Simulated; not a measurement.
# CH₇BOSSi: one molecule under many settings, part 2 of 2

Gaussian basis; the settings change from run to run. The steps go on from the part before.

## 8. revPBE/def2-TZVP

This run has a grid of angular degree 11, D3(BJ) dispersion, high accuracy.

in.yaml

```yaml
crystal:
  periodic: [false, false, false]
  atoms:
    - {symbol: C, position_ang: [-2.147360, 0.422837, 1.388459]}
    - {symbol: S, position_ang: [-0.479993, 0.705990, 0.748957]}
    - {symbol: B, position_ang: [-0.236836, -0.689581, -0.359932]}
    - {symbol: O, position_ang: [0.918091, -0.841563, -1.045650]}
    - {symbol: Si, position_ang: [2.333851, 0.006358, -1.158906]}
    - {symbol: H, position_ang: [-2.569190, -0.472627, 0.934429]}
    - {symbol: H, position_ang: [-2.102199, 0.298162, 2.469514]}
    - {symbol: H, position_ang: [-2.772719, 1.282294, 1.150554]}
    - {symbol: H, position_ang: [-1.114349, -1.495716, -0.490656]}
    - {symbol: H, position_ang: [2.962841, 0.125287, 0.180422]}
    - {symbol: H, position_ang: [3.215508, -0.755288, -2.072471]}
    - {symbol: H, position_ang: [2.069357, 1.358647, -1.710817]}
basis:
  gaussian: {orbitals: def2-TZVP, final_grid: {core_spheres: 5, valence_spheres: 4, degree: 11}}
hamiltonian: {xc: {name: revPBE}, dispersion: d3bj}
accuracy: high
output: {forces: true}
```

The run is started by

```bash
$ dft run in.yaml --threads 4 --pin off --events-out ev --progress --plain --max-ram 10444MiB
```

Log:

```text
Functional definition: revPBE
  name "revPBE"
  cite "Zhang & Yang, Phys. Rev. Lett. 80, 890 (1998) doi:10.1103/PhysRevLett.80.890"
  cite "Perdew, Burke & Ernzerhof, Phys. Rev. Lett. 77, 3865 (1996) doi:10.1103/PhysRevLett.77.3865"
  parameter kappa = 1.245
  parameter beta = 0.06672455060314922
  exchange = pbe_x(kappa = kappa, mu = beta*pi^2/3)
  correlation = pbe_c(beta = beta)
3887 factors; integrals over basis functions are off by at most 3.0e-8 eV
mean field evaluation 1: about -22575.5868 eV, gradient 7.7e1 eV
mean field evaluation 2: about -22534.6801 eV, gradient 1.5e2 eV
mean field evaluation 4: about -22586.9188 eV, gradient 1.5e1 eV
mean field evaluation 8: about -22587.4323 eV, gradient 1.0e0 eV
mean field evaluation 16: about -22587.4345 eV, gradient 1.8e-4 eV
mean field -22587.43448112 eV, -830.0729068682 hartree, gradient 4.4e-8 eV, S^2 0.000000; 0 other end points of the search recorded, 0 dependent functions left out
the calculation of the forces begins
reference -22587.43449250 eV, -830.0729072865 hartree; 28, 28 occupied and 181, 181 virtual orbitals, 3887 factors
Total energy: -22588.08937622 eV, -830.0969738193 hartree
Atom 0 at    -2.147360     0.422837     1.388459 Å, force     0.099825     0.071792    -0.002656 eV/Å
Atom 1 at    -0.479993     0.705990     0.748957 Å, force     0.336631     0.342142     0.083216 eV/Å
Atom 2 at    -0.236836    -0.689581    -0.359932 Å, force    -0.476737    -0.027469     0.219622 eV/Å
Atom 3 at     0.918091    -0.841563    -1.045650 Å, force    -0.047696    -0.363473    -0.238091 eV/Å
Atom 4 at     2.333851     0.006358    -1.158906 Å, force     0.452189     0.128430    -0.102867 eV/Å
Atom 5 at    -2.569190    -0.472627     0.934429 Å, force    -0.174235    -0.266488    -0.114587 eV/Å
Atom 6 at    -2.102199     0.298162     2.469514 Å, force    -0.047463    -0.089770     0.297951 eV/Å
Atom 7 at    -2.772719     1.282294     1.150554 Å, force    -0.227903     0.185381    -0.076139 eV/Å
Atom 8 at    -1.114349    -1.495716    -0.490656 Å, force    -0.070778    -0.136832    -0.064797 eV/Å
Atom 9 at     2.962841     0.125287     0.180422 Å, force     0.082947     0.048744     0.180868 eV/Å
Atom 10 at     3.215508    -0.755288    -2.072471 Å, force     0.099104    -0.086495    -0.113535 eV/Å
Atom 11 at     2.069357     1.358647    -1.710817 Å, force    -0.025885     0.194038    -0.068985 eV/Å
Dipole moment:    -0.165561     0.046223     0.117017 e Å
```

Wall time 8.5 s (4 threads of Arm Neoverse V1, shared host); peak memory 1 GiB.

Largest force 0.526 eV/Å, dipole 1.00 D.

## 9. PBE-QIDH/def2-TZVPD

Options: density fitting with cc-pVTZ-jkfit.

in.yaml: that of step 8 with these lines changed.

```diff
@@ -16,5 +16,4 @@
 basis:
-  gaussian: {orbitals: def2-TZVP, final_grid: {core_spheres: 5, valence_spheres: 4, degree: 11}}
-hamiltonian: {xc: {name: revPBE}, dispersion: d3bj}
-accuracy: high
+  gaussian: {orbitals: def2-TZVPD, fitting: {mean_field: cc-pVTZ-jkfit}}
+hamiltonian: {xc: {name: PBE-QIDH}}
 output: {forces: true}
```

Same command.

Log:

```text
Functional definition: PBE-QIDH
  name "PBE-QIDH"
  cite "Brémond, Sancho-García, Pérez-Jiménez & Adamo, J. Chem. Phys. 141, 031101 (2014) doi:10.1063/1.4890314"
  cite "Perdew, Burke & Ernzerhof, Phys. Rev. Lett. 77, 3865 (1996) doi:10.1103/PhysRevLett.77.3865"
  parameter a = 3^(-1/3)
  parameter c = 1/3
  exchange = (1 - a)*pbe_x + a*exact_x
  correlation = (1 - c)*pbe_c + c*(mp2_os + mp2_ss)
689 factors; integrals over basis functions are off by at most 7.0e-1 eV
mean field evaluation 1: about -22563.5898 eV, gradient 4.4e1 eV
mean field evaluation 2: about -22563.5883 eV, gradient 4.4e1 eV
mean field evaluation 4: about -22567.2598 eV, gradient 4.7e0 eV
mean field evaluation 8: about -22567.3084 eV, gradient 7.9e-2 eV
mean field evaluation 16: about -22567.3084 eV, gradient 9.8e-6 eV
mean field -22567.30840063 eV, -829.3332870522 hartree, gradient 5.0e-6 eV, S^2 0.000000; 0 other end points of the search recorded, 0 dependent functions left out
13 core orbitals not correlated: weight in the atoms' cores, before any rotation towards them, 1.000 or more for the frozen orbitals, at most 0.000 for the correlated occupied ones
reference -22567.30841981 eV, -829.3332877570 hartree; 15, 15 occupied and 238, 238 virtual orbitals, 689 factors
second order -24.47959352 eV of doubles, -0.00000000 eV of singles
the calculation of the forces begins
Total energy: -22575.46828432 eV, -829.6331572467 hartree
Atom 0 at    -2.147360     0.422837     1.388459 Å, force    -0.023290    -0.006187     0.004660 eV/Å
Atom 1 at    -0.479993     0.705990     0.748957 Å, force    -0.088664    -0.052312     0.008507 eV/Å
Atom 2 at    -0.236836    -0.689581    -0.359932 Å, force    -0.013037    -0.040211    -0.017458 eV/Å
Atom 3 at     0.918091    -0.841563    -1.045650 Å, force     0.051662     0.092256     0.037932 eV/Å
Atom 4 at     2.333851     0.006358    -1.158906 Å, force    -0.011343    -0.005415     0.000291 eV/Å
Atom 5 at    -2.569190    -0.472627     0.934429 Å, force     0.055222     0.110570     0.054801 eV/Å
Atom 6 at    -2.102199     0.298162     2.469514 Å, force     0.002024     0.015705    -0.145216 eV/Å
Atom 7 at    -2.772719     1.282294     1.150554 Å, force     0.088993    -0.113943     0.026504 eV/Å
Atom 8 at    -1.114349    -1.495716    -0.490656 Å, force     0.076979     0.074416     0.012775 eV/Å
Atom 9 at     2.962841     0.125287     0.180422 Å, force    -0.068589    -0.014655    -0.131064 eV/Å
Atom 10 at     3.215508    -0.755288    -2.072471 Å, force    -0.090721     0.075699     0.092142 eV/Å
Atom 11 at     2.069357     1.358647    -1.710817 Å, force     0.020763    -0.135923     0.056127 eV/Å
Dipole moment:    -0.179426     0.030556     0.112842 e Å
```

Wall time 12 s (4 threads of Arm Neoverse V1, shared host); peak memory 0.7 GiB.

Largest force 0.150 eV/Å, dipole 1.03 D.

## 10. B3LYP5/aug-cc-pVTZ

Options: relativity set to scalar.

in.yaml: that of step 9 with these lines changed.

```diff
@@ -16,4 +16,4 @@
 basis:
-  gaussian: {orbitals: def2-TZVPD, fitting: {mean_field: cc-pVTZ-jkfit}}
-hamiltonian: {xc: {name: PBE-QIDH}}
+  gaussian: {orbitals: aug-cc-pVTZ}
+hamiltonian: {xc: {name: B3LYP5}, pseudopotentials: {relativity: scalar}}
 output: {forces: true}
```

Same command.

Log:

```text
Functional definition: B3LYP5
  name "B3LYP5"
  cite "Stephens, Devlin, Chabalowski & Frisch, J. Phys. Chem. 98, 11623 (1994) doi:10.1021/j100096a001"
  cite "Becke, Phys. Rev. A 38, 3098 (1988) doi:10.1103/PhysRevA.38.3098"
  cite "Lee, Yang & Parr, Phys. Rev. B 37, 785 (1988) doi:10.1103/PhysRevB.37.785"
  cite "Vosko, Wilk & Nusair, Can. J. Phys. 58, 1200 (1980) doi:10.1139/p80-159"
  parameter a0 = 0.2
  parameter ax = 0.72
  parameter ac = 0.81
  exchange = (1 - a0 - ax)*slater_x + ax*b88_x + a0*exact_x
  correlation = (1 - ac)*vwn5_c + ac*lyp_c
1791 factors; their error is unknown
mean field evaluation 1: about -22620.7580 eV, gradient 7.3e1 eV
mean field evaluation 2: about -22602.1898 eV, gradient 1.2e2 eV
mean field evaluation 4: about -22630.7846 eV, gradient 7.9e0 eV
mean field evaluation 8: about -22630.9200 eV, gradient 1.5e-1 eV
mean field evaluation 16: about -22630.9672 eV, gradient 3.0e-4 eV
mean field -22630.96715431 eV, -831.6727031006 hartree, gradient 4.2e-5 eV, S^2 0.000000; 0 other end points of the search recorded, 0 dependent functions left out
the calculation of the forces begins
reference -22630.96751111 eV, -831.6727162124 hartree; 28, 28 occupied and 371, 371 virtual orbitals, 1791 factors
Total energy: -22630.96751111 eV, -831.6727162124 hartree
Relativity: scalar
Atom 0 at    -2.147360     0.422837     1.388459 Å, force    -0.434833    -0.051709     0.177851 eV/Å
Atom 1 at    -0.479993     0.705990     0.748957 Å, force     0.291237     0.199473    -0.005488 eV/Å
Atom 2 at    -0.236836    -0.689581    -0.359932 Å, force    -0.154612    -0.246382    -0.092671 eV/Å
Atom 3 at     0.918091    -0.841563    -1.045650 Å, force    -0.200770    -0.174203    -0.023458 eV/Å
Atom 4 at     2.333851     0.006358    -1.158906 Å, force     0.418212     0.188850    -0.076432 eV/Å
Atom 5 at    -2.569190    -0.472627     0.934429 Å, force     0.001602     0.073367     0.054386 eV/Å
Atom 6 at    -2.102199     0.298162     2.469514 Å, force    -0.023451     0.009948    -0.067824 eV/Å
Atom 7 at    -2.772719     1.282294     1.150554 Å, force     0.025419    -0.063382     0.028462 eV/Å
Atom 8 at    -1.114349    -1.495716    -0.490656 Å, force     0.100816     0.084273     0.008023 eV/Å
Atom 9 at     2.962841     0.125287     0.180422 Å, force    -0.014584    -0.004313    -0.060698 eV/Å
Atom 10 at     3.215508    -0.755288    -2.072471 Å, force    -0.030897     0.038468     0.039297 eV/Å
Atom 11 at     2.069357     1.358647    -1.710817 Å, force     0.021861    -0.054390     0.018551 eV/Å
Dipole moment:    -0.161192     0.039181     0.109771 e Å
```

It took 14 s on 4 threads of Arm Neoverse V1, shared host; peak memory 1.9 GiB.

Largest force 0.473 eV/Å, dipole 0.96 D.

## 11. The runs in one table

```tsv
level	charge	multiplicity	geometry	functions	energy (eV)	time
HF/pcseg-2	0	1	relaxed	256	-22534.867	3.1 s
B3LYP5/cc-pVTZ	0	1	shaken	256	-22582.706	4.6 s
r2SCAN/aug-cc-pVDZ	0	1	shaken	186	-22585.838	18 s
BLYP/cc-pVTZ-DK	-1	2	shaken	256	-22636.351	10 s
revPBE0/def2-SVPD	0	1	shaken	170	-22574.790	8.5 s
revPBE0/STO-3G	0	1	relaxed	40	-22363.244	1.2 s
revPBE/def2-TZVP	0	1	relaxed	209	-22588.089	8.5 s
PBE-QIDH/def2-TZVPD	0	1	relaxed	266	-22575.468	12 s
B3LYP5/aug-cc-pVTZ	0	1	relaxed	399	-22630.968	14 s
```

## 12. What came out

This closing draws on all 2 parts.

```
                                         quantity                     value
                                             runs                         9
                                         quickest     revPBE0/STO-3G, 1.2 s
                                          slowest  r2SCAN/aug-cc-pVDZ, 18 s
spread of total energies, same state and geometry                  267.7 eV
                  dipole, same state and geometry            0.96 to 1.09 D
```

Run time spans a factor of 15, from revPBE0/STO-3G to r2SCAN/aug-cc-pVDZ. The jobs differ in tasks and options as well as level. Total energies at one charge and spin differ by 268 eV between levels, so only differences within one level mean anything. Some of these runs are scalar-relativistic and others not, which shifts the totals of all-electron atoms past neon by eV; core potentials, where a basis has them, take the core out of the total altogether. At the PBE0-D4/def2-TZVP geometry and in the same state, runs without warnings or point charges leave forces up to 0.79 eV/Å (HF/pcseg-2), against 13.5 eV/Å where the atoms were moved. At that geometry and state the dipole changes by 14 % between the lowest and highest value.
